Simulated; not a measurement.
# CuTe (Pmmn): one cell, many starting occupations (series 2), part 2 of 2

DFT+U has many self-consistent solutions. How far apart do the states of CuTe (Pmmn) lie when only the starting occupations change? Cell and atoms stay fixed.

DFT r²SCAN+U (U_eff = 1 eV on Cu d), plane waves, PAW. The steps go on from the part before.

## Step 5: Random orbitals: fully mixed, one electron fewer

input.yaml reads:

```yaml
crystal:
  lattice:
    - [6.19999952, 0.0, 0.0]
    - [0.0, 4.01999969, 0.0]
    - [0.0, 0.0, 6.85999947]
  atoms:
    - { symbol: Cu, position: [0.0, 0.5, 0.449], spin: 2.0 }
    - { symbol: Cu, position: [0.25, 0.0, 0.551], spin: 2.0 }
    - { symbol: Te, position: [0.0, 0.0, 0.223] }
    - { symbol: Te, position: [0.25, 0.5, 0.777] }
    - { symbol: Cu, position: [0.5, 0.5, 0.449], spin: -2.0 }
    - { symbol: Cu, position: [0.75, 0.0, 0.551], spin: -2.0 }
    - { symbol: Te, position: [0.5, 0.0, 0.223] }
    - { symbol: Te, position: [0.75, 0.5, 0.777] }
basis:
  ecutwfc: 500
  ecutrho_ratio: 4
kpoints:
  mp_grid: { grid: [3, 5, 3] }
hamiltonian:
  xc: r2scan
  hubbard:
    sites:
      - { site: 0, l: d, u_eff: 1.0, starting_ns: [{ spin: up, occupation_matrix: s0up }, { spin: down, occupation_matrix: s0down }] }
      - { site: 1, l: d, u_eff: 1.0, starting_ns: [{ spin: up, occupation_matrix: s1up }, { spin: down, occupation_matrix: s1down }] }
      - { site: 4, l: d, u_eff: 1.0, starting_ns: [{ spin: up, occupation_matrix: s4up }, { spin: down, occupation_matrix: s4down }] }
      - { site: 5, l: d, u_eff: 1.0, starting_ns: [{ spin: up, occupation_matrix: s5up }, { spin: down, occupation_matrix: s5down }] }
    occupation_matrices:
      s0up:
        matrix:
          - [0.97, 0.0, 0.0, 0.0, 0.0]
          - [0.0, 0.97, 0.0, 0.0, 0.0]
          - [0.0, 0.0, 0.97, 0.0, 0.0]
          - [0.0, 0.0, 0.0, 0.97, 0.0]
          - [0.0, 0.0, 0.0, 0.0, 0.97]
      s0down:
        matrix:
          - [0.8309, -0.0086, 0.05484, -0.2523, -0.21461]
          - [-0.0086, 0.86213, -0.09299, 0.15876, -0.23857]
          - [0.05484, -0.09299, 0.86184, 0.25602, -0.1177]
          - [-0.2523, 0.15876, 0.25602, 0.22915, -0.0233]
          - [-0.21461, -0.23857, -0.1177, -0.0233, 0.16598]
      s1up:
        matrix:
          - [0.97, 0.0, 0.0, 0.0, 0.0]
          - [0.0, 0.97, 0.0, 0.0, 0.0]
          - [0.0, 0.0, 0.97, 0.0, 0.0]
          - [0.0, 0.0, 0.0, 0.97, 0.0]
          - [0.0, 0.0, 0.0, 0.0, 0.97]
      s1down:
        matrix:
          - [0.80383, 0.20918, -0.13019, -0.22528, -0.13709]
          - [0.20918, 0.70506, 0.15223, 0.268, 0.20676]
          - [-0.13019, 0.15223, 0.78475, -0.28781, 0.13679]
          - [-0.22528, 0.268, -0.28781, 0.51575, 0.14065]
          - [-0.13709, 0.20676, 0.13679, 0.14065, 0.14062]
      s4up:
        matrix:
          - [0.72666, 0.11955, -0.17056, -0.25918, 0.24779]
          - [0.11955, 0.86371, 0.23117, -0.016, -0.14728]
          - [-0.17056, 0.23117, 0.39376, 0.26252, 0.25284]
          - [-0.25918, -0.016, 0.26252, 0.26191, 0.18693]
          - [0.24779, -0.14728, 0.25284, 0.18693, 0.70396]
      s4down:
        matrix:
          - [0.97, 0.0, 0.0, 0.0, 0.0]
          - [0.0, 0.97, 0.0, 0.0, 0.0]
          - [0.0, 0.0, 0.97, 0.0, 0.0]
          - [0.0, 0.0, 0.0, 0.97, 0.0]
          - [0.0, 0.0, 0.0, 0.0, 0.97]
      s5up:
        matrix:
          - [0.13996, -0.20983, 0.04249, -0.12309, -0.19642]
          - [-0.20983, 0.84655, -0.1159, -0.18785, 0.09638]
          - [0.04249, -0.1159, 0.74004, -0.27561, 0.27273]
          - [-0.12309, -0.18785, -0.27561, 0.60285, 0.29596]
          - [-0.19642, 0.09638, 0.27273, 0.29596, 0.62061]
      s5down:
        matrix:
          - [0.97, 0.0, 0.0, 0.0, 0.0]
          - [0.0, 0.97, 0.0, 0.0, 0.0]
          - [0.0, 0.0, 0.97, 0.0, 0.0]
          - [0.0, 0.0, 0.0, 0.97, 0.0]
          - [0.0, 0.0, 0.0, 0.0, 0.97]
    ns_hold: until_converged
scf:
  occupations: { method: gaussian, width: 0.05 }
  lower_state_search: "off"
  max_iter: 150
output:
  forces: true
  stress: true
  eigenvalues: true
  populations: true
  hubbard:
    sites:
      - { site: 0, l: d }
      - { site: 1, l: d }
      - { site: 4, l: d }
      - { site: 5, l: d }
magnetization:
  spin_polarized: true
```

The typed matrices put 0.97 on the chosen orbitals and 0.02 on the others, and are held until the SCF converges, then released.

Command:

```
$ dft run input.yaml --threads 8 --pin off --max-ram 12288MiB --backend cpu --events-out ev --progress --plain --runs-dir out
```

Log, shortened:

```text
Warning: crystal.symmetry: narrowed to the stabiliser of the occupation matrices — unitary ops 4 → 1, anti-unitary 4 → 0; lowered by the specified shells (site 0, l: d), (site 1, l: d), (site 4, l: d), (site 5, l: d); largest admitted image defect 4.4e-16, smallest excluded 5.9e-1 — at a [...]
Warning: RAYON_NUM_THREADS=8 ignored (pool sized by the plan → 8); use --threads N
Cu: projections on atomic orbitals take those of the free atom [Ne] 3s2 3p6 3d10 4s1, of charge +0.00 (hamiltonian.pseudopotentials.projection_atoms); the dataset's partial waves leave at most 2.0e-6 of an orbital's norm unspanned inside its sphere
Te: projections on atomic orbitals take those of the free atom [Kr] 4d10 5s2 5p4, of charge +0.00 (hamiltonian.pseudopotentials.projection_atoms); the dataset's partial waves leave at most 7.8e-6 of an orbital's norm unspanned inside its sphere
[...]
Pseudopotentials: kind: paw
Pseudopotential: Cu, paw, valence charge 19, recommended cutoff 500 eV (meta_gga), Cu.paw
Pseudopotential: Te, paw, valence charge 16, recommended cutoff 500 eV (meta_gga), Te.paw
Functional definition: r2SCAN
[...]
Crystal: 8 atoms, lattice volume = 170.979 Å³
Basis set: ecut = 500 eV, 4365 PW (Γ), exchange–correlation on 192×120×216 points (64 copies of the dense FFT grid, shifted against one another)
[...]
WARN: the starting moments were not kept: the SCF closed with an absolute magnetisation of 3.1e-5 μB, where they sum to 8 μB in size (4 sites). That is at most 0.1 of that sum. Measured as dr2_m measures the in/out step, that magnetisation stands 6.5e-11 eV from none, at or under the [...]
WARN: hamiltonian.hubbard: on 4 of 8 specified blocks the occupation matrix of this SCF's result fails the test of the specified filling. At site 0 ↓ (sites count from 0 in the list of atoms of the cell that this SCF solves) the least filled combination of the orbitals specified full has [...]
  specified occupation → Cu1 d_3D dn: matrix, ‖Δ‖_F = 1.3616, Tr Δ = -1.9547, displaced = 0.9776, d_λ = 1.3480; orbital distance = 1.7471
  Cu4 d_3D: site group C2v (mm2)
  Cu4 d_3D up     Tr n = 4.9047  λ = 0.966 0.980 0.981 0.985 0.992  [yz 1.00 B2(1.00) | xz 1.00 B1(1.00) | xy 1.00 A2(1.00) | z2 1.00 A1(1.00) | x2-y2 1.00 A1(1.00)]
  Cu4 d_3D dn     Tr n = 4.9047  λ = 0.966 0.980 0.981 0.985 0.992  [yz 1.00 B2(1.00) | xz 1.00 B1(1.00) | xy 1.00 A2(1.00) | z2 1.00 A1(1.00) | x2-y2 1.00 A1(1.00)]
  specified occupation → Cu4 d_3D up: matrix, ‖Δ‖_F = 1.3596, Tr Δ = -1.9547, displaced = 0.9773, d_λ = 1.3480; orbital distance = 1.6010
  specified occupation → Cu4 d_3D dn: matrix, ‖Δ‖_F = 0.0312, Tr Δ = -0.0547, displaced = 0.0315, d_λ = 0.0312; orbital distance = 0.0000
  Cu5 d_3D: site group C2v (mm2)
  Cu5 d_3D up     Tr n = 4.9047  λ = 0.966 0.980 0.981 0.985 0.992  [yz 1.00 B2(1.00) | xz 1.00 B1(1.00) | xy 1.00 A2(1.00) | z2 1.00 A1(1.00) | x2-y2 1.00 A1(1.00)]
  Cu5 d_3D dn     Tr n = 4.9047  λ = 0.966 0.980 0.981 0.985 0.992  [yz 1.00 B2(1.00) | xz 1.00 B1(1.00) | xy 1.00 A2(1.00) | z2 1.00 A1(1.00) | x2-y2 1.00 A1(1.00)]
  specified occupation → Cu5 d_3D up: matrix, ‖Δ‖_F = 1.3625, Tr Δ = -1.9547, displaced = 0.9773, d_λ = 1.3480; orbital distance = 1.8044
  specified occupation → Cu5 d_3D dn: matrix, ‖Δ‖_F = 0.0312, Tr Δ = -0.0547, displaced = 0.0315, d_λ = 0.0312; orbital distance = 0.0000
  Tr n, λ and their labels are of the run-group-symmetrised matrices; stabiliser: 32 of 32 elements of G0×{1,Θ} (closed), max defect 5.5e-7 at τ = 2.2e-4
```

Wall time 82 s (8 threads of Arm Neoverse V2, shared host); peak memory 1.8 GiB.

End state: no gap, pressure 3.9 GPa, no moment over 0.05 μB in any sphere, largest force component 0.25 eV/Å, 1 symmetry operation imposed. The program reports that the typed filling wasn't kept.

The shells' filling, with natural orbitals sorted by occupation:

```csv
shell,channel,electrons,over 0.8,0.2 to 0.8,under 0.2
Cu 3d (atom 1),up,4.90,5,0,0
Cu 3d (atom 1),down,4.90,5,0,0
```

## Step 6: Random orbitals: drawn by pairs, second filling

input.yaml reads:

```yaml
crystal:
  lattice:
    - [6.19999952, 0.0, 0.0]
    - [0.0, 4.01999969, 0.0]
    - [0.0, 0.0, 6.85999947]
  atoms:
    - { symbol: Cu, position: [0.0, 0.5, 0.449], spin: 1.0 }
    - { symbol: Cu, position: [0.25, 0.0, 0.551], spin: 1.0 }
    - { symbol: Te, position: [0.0, 0.0, 0.223] }
    - { symbol: Te, position: [0.25, 0.5, 0.777] }
    - { symbol: Cu, position: [0.5, 0.5, 0.449], spin: -1.0 }
    - { symbol: Cu, position: [0.75, 0.0, 0.551], spin: -1.0 }
    - { symbol: Te, position: [0.5, 0.0, 0.223] }
    - { symbol: Te, position: [0.75, 0.5, 0.777] }
basis:
  ecutwfc: 500
  ecutrho_ratio: 4
kpoints:
  mp_grid: { grid: [3, 5, 3] }
hamiltonian:
  xc: r2scan
  hubbard:
    sites:
      - { site: 0, l: d, u_eff: 1.0, starting_ns: [{ spin: up, occupation_matrix: s0up }, { spin: down, occupation_matrix: s0down }] }
      - { site: 1, l: d, u_eff: 1.0, starting_ns: [{ spin: up, occupation_matrix: s1up }, { spin: down, occupation_matrix: s1down }] }
      - { site: 4, l: d, u_eff: 1.0, starting_ns: [{ spin: up, occupation_matrix: s4up }, { spin: down, occupation_matrix: s4down }] }
      - { site: 5, l: d, u_eff: 1.0, starting_ns: [{ spin: up, occupation_matrix: s5up }, { spin: down, occupation_matrix: s5down }] }
    occupation_matrices:
      s0up:
        matrix:
          - [0.97, 0.0, 0.0, 0.0, 0.0]
          - [0.0, 0.97, 0.0, 0.0, 0.0]
          - [0.0, 0.0, 0.97, 0.0, 0.0]
          - [0.0, 0.0, 0.0, 0.97, 0.0]
          - [0.0, 0.0, 0.0, 0.0, 0.97]
      s0down:
        matrix:
          - [0.97, 0.0, 0.0, 0.0, 0.0]
          - [0.0, 0.73413, 0.0, 0.0, -0.41042]
          - [0.0, 0.0, 0.97, 0.0, 0.0]
          - [0.0, 0.0, 0.0, 0.97, 0.0]
          - [0.0, -0.41042, 0.0, 0.0, 0.25587]
      s1up:
        matrix:
          - [0.97, 0.0, 0.0, 0.0, 0.0]
          - [0.0, 0.97, 0.0, 0.0, 0.0]
          - [0.0, 0.0, 0.97, 0.0, 0.0]
          - [0.0, 0.0, 0.0, 0.97, 0.0]
          - [0.0, 0.0, 0.0, 0.0, 0.97]
      s1down:
        matrix:
          - [0.97, 0.0, 0.0, 0.0, 0.0]
          - [0.0, 0.73413, 0.0, 0.0, -0.41042]
          - [0.0, 0.0, 0.97, 0.0, 0.0]
          - [0.0, 0.0, 0.0, 0.97, 0.0]
          - [0.0, -0.41042, 0.0, 0.0, 0.25587]
      s4up:
        matrix:
          - [0.97, 0.0, 0.0, 0.0, 0.0]
          - [0.0, 0.73413, 0.0, 0.0, -0.41042]
          - [0.0, 0.0, 0.97, 0.0, 0.0]
          - [0.0, 0.0, 0.0, 0.97, 0.0]
          - [0.0, -0.41042, 0.0, 0.0, 0.25587]
      s4down:
        matrix:
          - [0.97, 0.0, 0.0, 0.0, 0.0]
          - [0.0, 0.97, 0.0, 0.0, 0.0]
          - [0.0, 0.0, 0.97, 0.0, 0.0]
          - [0.0, 0.0, 0.0, 0.97, 0.0]
          - [0.0, 0.0, 0.0, 0.0, 0.97]
      s5up:
        matrix:
          - [0.97, 0.0, 0.0, 0.0, 0.0]
          - [0.0, 0.73413, 0.0, 0.0, -0.41042]
          - [0.0, 0.0, 0.97, 0.0, 0.0]
          - [0.0, 0.0, 0.0, 0.97, 0.0]
          - [0.0, -0.41042, 0.0, 0.0, 0.25587]
      s5down:
        matrix:
          - [0.97, 0.0, 0.0, 0.0, 0.0]
          - [0.0, 0.97, 0.0, 0.0, 0.0]
          - [0.0, 0.0, 0.97, 0.0, 0.0]
          - [0.0, 0.0, 0.0, 0.97, 0.0]
          - [0.0, 0.0, 0.0, 0.0, 0.97]
    ns_hold: { iters: 12 }
scf:
  occupations: { method: gaussian, width: 0.05 }
  lower_state_search: "off"
  max_iter: 150
output:
  forces: true
  stress: true
  eigenvalues: true
  populations: true
  hubbard:
    sites:
      - { site: 0, l: d }
      - { site: 1, l: d }
      - { site: 4, l: d }
      - { site: 5, l: d }
magnetization:
  spin_polarized: true
```

The typed matrices put 0.97 on the chosen orbitals and 0.02 on the others, and are held for 12 cycles.

Command:

```
$ dft run input.yaml --threads 8 --pin off --max-ram 12288MiB --backend cpu --events-out ev --progress --plain --runs-dir out
```

Log, shortened:

```text
Warning: crystal.symmetry: narrowed to the stabiliser of the occupation matrices — unitary ops 4 → 2, anti-unitary 4 → 2; lowered by the specified shells (site 0, l: d), (site 1, l: d), (site 4, l: d), (site 5, l: d); largest admitted image defect 4.4e-16, smallest excluded 8.2e-1 — at a [...]
Warning: RAYON_NUM_THREADS=8 ignored (pool sized by the plan → 8); use --threads N
Cu: projections on atomic orbitals take those of the free atom [Ne] 3s2 3p6 3d10 4s1, of charge +0.00 (hamiltonian.pseudopotentials.projection_atoms); the dataset's partial waves leave at most 2.0e-6 of an orbital's norm unspanned inside its sphere
Te: projections on atomic orbitals take those of the free atom [Kr] 4d10 5s2 5p4, of charge +0.00 (hamiltonian.pseudopotentials.projection_atoms); the dataset's partial waves leave at most 7.8e-6 of an orbital's norm unspanned inside its sphere
[...]
[... 4 set-up lines as earlier in the session ...]
[...]
Crystal: 8 atoms, lattice volume = 170.979 Å³
Basis set: ecut = 500 eV, 4365 PW (Γ), exchange–correlation on 192×120×216 points (64 copies of the dense FFT grid, shifted against one another)
[...]
WARN: the starting moments were not kept: the SCF closed with an absolute magnetisation of 3.2e-5 μB, where they sum to 4 μB in size (4 sites). That is at most 0.1 of that sum. Measured as dr2_m measures the in/out step, that magnetisation stands 5.1e-11 eV from none, at or under the [...]
WARN: hamiltonian.hubbard: on 4 of 8 specified blocks the occupation matrix of this SCF's result fails the test of the specified filling. At site 0 ↓ (sites count from 0 in the list of atoms of the cell that this SCF solves) the least filled combination of the orbitals specified full has [...]
  specified occupation → Cu1 d_3D dn: matrix, ‖Δ‖_F = 0.9614, Tr Δ = -1.0047, displaced = 0.5065, d_λ = 0.9463; orbital distance = 1.4142
  Cu4 d_3D: site group C2v (mm2)
  Cu4 d_3D up     Tr n = 4.9047  λ = 0.966 0.980 0.981 0.985 0.992  [yz 1.00 B2(1.00) | xz 1.00 B1(1.00) | xy 1.00 A2(1.00) | z2 1.00 A1(1.00) | x2-y2 1.00 A1(1.00)]
  Cu4 d_3D dn     Tr n = 4.9047  λ = 0.966 0.980 0.981 0.985 0.992  [yz 1.00 B2(1.00) | xz 1.00 B1(1.00) | xy 1.00 A2(1.00) | z2 1.00 A1(1.00) | x2-y2 1.00 A1(1.00)]
  specified occupation → Cu4 d_3D up: matrix, ‖Δ‖_F = 0.9614, Tr Δ = -1.0047, displaced = 0.5065, d_λ = 0.9463; orbital distance = 1.4142
  specified occupation → Cu4 d_3D dn: matrix, ‖Δ‖_F = 0.0312, Tr Δ = -0.0547, displaced = 0.0315, d_λ = 0.0312; orbital distance = 0.0000
  Cu5 d_3D: site group C2v (mm2)
  Cu5 d_3D up     Tr n = 4.9047  λ = 0.966 0.980 0.981 0.985 0.992  [yz 1.00 B2(1.00) | xz 1.00 B1(1.00) | xy 1.00 A2(1.00) | z2 1.00 A1(1.00) | x2-y2 1.00 A1(1.00)]
  Cu5 d_3D dn     Tr n = 4.9047  λ = 0.966 0.980 0.981 0.985 0.992  [yz 1.00 B2(1.00) | xz 1.00 B1(1.00) | xy 1.00 A2(1.00) | z2 1.00 A1(1.00) | x2-y2 1.00 A1(1.00)]
  specified occupation → Cu5 d_3D up: matrix, ‖Δ‖_F = 0.9614, Tr Δ = -1.0047, displaced = 0.5065, d_λ = 0.9463; orbital distance = 1.4142
  specified occupation → Cu5 d_3D dn: matrix, ‖Δ‖_F = 0.0312, Tr Δ = -0.0547, displaced = 0.0315, d_λ = 0.0312; orbital distance = 0.0000
  Tr n, λ and their labels are of the run-group-symmetrised matrices; stabiliser: 32 of 32 elements of G0×{1,Θ} (closed), max defect 4.5e-7 at τ = 1.4e-4
```

Wall time 20 s (8 threads of Arm Neoverse V2, shared host); peak memory 1.8 GiB.

It ends with no gap, pressure 3.9 GPa, no moment over 0.05 μB in any sphere, largest force component 0.25 eV/Å, 2 symmetry operations imposed. The program reports that the typed filling wasn't kept.

The shells' filling, with natural orbitals sorted by occupation:

```csv
shell,channel,electrons,over 0.8,0.2 to 0.8,under 0.2
Cu 3d (atom 1),up,4.90,5,0,0
Cu 3d (atom 1),down,4.90,5,0,0
```

## Step 7: The states in order of energy

What follows sums up all 2 parts.

Energies count from the lowest free state and have the smearing extrapolated to zero.

| start | energy (meV/atom) | gap (eV) | pressure (GPa) | largest moment (μB) | SCF cycles | time |
| --- | --- | --- | --- | --- | --- | --- |
| random orbitals: fully mixed, first filling (earlier series) | 0.0 | metal | 3.9 | 0.00 | 27 | 20 s |
| random orbitals: single harmonics, second filling | 0.0 | metal | 3.9 | 0.00 | 24 | 34 s |
| random orbitals: single harmonics, first filling | 0.0 | metal | 3.9 | 0.00 | 27 | 14 s |
| random orbitals: drawn by pairs, second filling | 0.0 | metal | 3.9 | 0.00 | 29 | 20 s |
| random orbitals: fully mixed, one electron fewer | 0.0 | metal | 3.9 | 0.00 | 39 | 82 s |
| random orbitals: fully mixed, first filling | 0.0 | metal | 3.9 | 0.00 | 28 | 52 s |

The 6 free runs end within about 1 meV/atom of each other. The lowest state found need not be the ground state, and the geometry wasn't relaxed for any of them.
